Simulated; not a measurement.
**SiO2: a relaxation**

The task: find the equilibrium cell of SiO2.

Computed with an electronic-structure code (DFT PBEsol, scalar-relativistic, plane waves, PAW, unless a step's input says otherwise).

**1. The system as given**

The structure is trigonal, space group R32 (No. 155). Conventional cell: a = 7.951 Å, b = 7.951 Å, c = 7.850 Å, α = 90.00°, β = 90.00°, γ = 120.00°. Si (site symmetry 2) has 4 O at 1.61 to 1.62 Å in its first shell of neighbours. Around O (site symmetry 2) lie 2 Si at 1.62 Å. O (site symmetry 2) has 2 Si at 1.61 Å in its first shell of neighbours.

Structure file:

```cif
data_structure
_symmetry_space_group_name_H-M 'R32:H'
_symmetry_Int_Tables_number 155
_cell_length_a 7.9511
_cell_length_b 7.9511
_cell_length_c 7.8496
_cell_angle_alpha 90.000
_cell_angle_beta 90.000
_cell_angle_gamma 120.000
_cell_volume 429.77
loop_
_atom_site_label
_atom_site_type_symbol
_atom_site_symmetry_multiplicity
_atom_site_Wyckoff_symbol
_atom_site_fract_x
_atom_site_fract_y
_atom_site_fract_z
_atom_site_occupancy
Si1 Si 9 e 0.21567 0.00000 0.50000 1
O1 O 9 e 0.80949 0.00000 0.50000 1
O2 O 9 d 0.66667 0.66685 0.33333 1
```

The structure comes from the Materials Project (structure only).

**2. A first look at the start**

input.yaml

```yaml
crystal:
  lattice:
    - [3.9755720963, 2.29529762, 2.6165425814]
    - [-3.9755720963, 2.29529762, 2.6165425814]
    - [0.0, -4.59059524, 2.6165425814]
  atoms:
    - { symbol: Si, position: [0.71567092, 0.28432908, 0.5] }
    - { symbol: Si, position: [0.5, 0.71567092, 0.28432908] }
    - { symbol: Si, position: [0.28432908, 0.5, 0.71567092] }
    - { symbol: O, position: [0.30948823, 0.69051177, 0.5] }
    - { symbol: O, position: [0.5, 0.30948823, 0.69051177] }
    - { symbol: O, position: [0.69051177, 0.5, 0.30948823] }
    - { symbol: O, position: [0.0, 0.33351834, 0.66648167] }
    - { symbol: O, position: [0.66648167, 0.0, 0.33351834] }
    - { symbol: O, position: [0.33351834, 0.66648167, 0.0] }
basis:
  ecutwfc: 420
kpoints:
  mp_grid: { grid: [6, 6, 6] }
hamiltonian:
  xc: pbesol
scf:
  occupations: { method: gaussian, width: 0.1 }
output:
  forces: true
  stress: true
  eigenvalues: true
```

Launch:

```console
> dft run input.yaml --threads 2 --pin off --max-ram 5120MiB --backend cpu --events-out ev --progress --plain --runs-dir out
```

Output, cut to the lines that bear on the results:

```text
[...]
SCF converged after 7 iterations
Free energy (F): -5239.626030 eV
[...]
E sigma→0 (E₀):  -5239.626030 eV
Fermi energy:    3.126284 eV
[...]
--- Forces (eV/Å), atoms counted from 1 ---
  atom   1  Si    -0.21017746     0.00000000     0.00000000
  atom   2  Si     0.10508873    -0.18201902     0.00000000
  atom   3  Si     0.10508873     0.18201902     0.00000000
  atom   4  O     -0.26019094     0.00000000     0.00000000
  atom   5  O      0.13009547    -0.22533197     0.00000000
  atom   6  O      0.13009547     0.22533197     0.00000000
  atom   7  O      0.09163685    -0.15871968    -0.00000000
  atom   8  O      0.09163685     0.15871968    -0.00000000
[...]
--- Stress (GPa, compression-positive) ---
        1.939571      -0.000000      -0.000000
       -0.000000       1.939571       0.000000
       -0.000000       0.000000       2.058341
  P = ⅓ Tr σ = 1.9792 GPa (19.792 kbar)
--- Band table (eV; the first three rows and the last of 32) ---
[...]
```

Wall time 5.1 s (2 threads of Intel Xeon at 2.60GHz (Ice Lake), shared host); peak memory 0.43 GiB.

Read-out: pressure 2.0 GPa, largest force 0.26 eV/Å, gap on this mesh 5.73 eV.

[end of part 1 of 3]
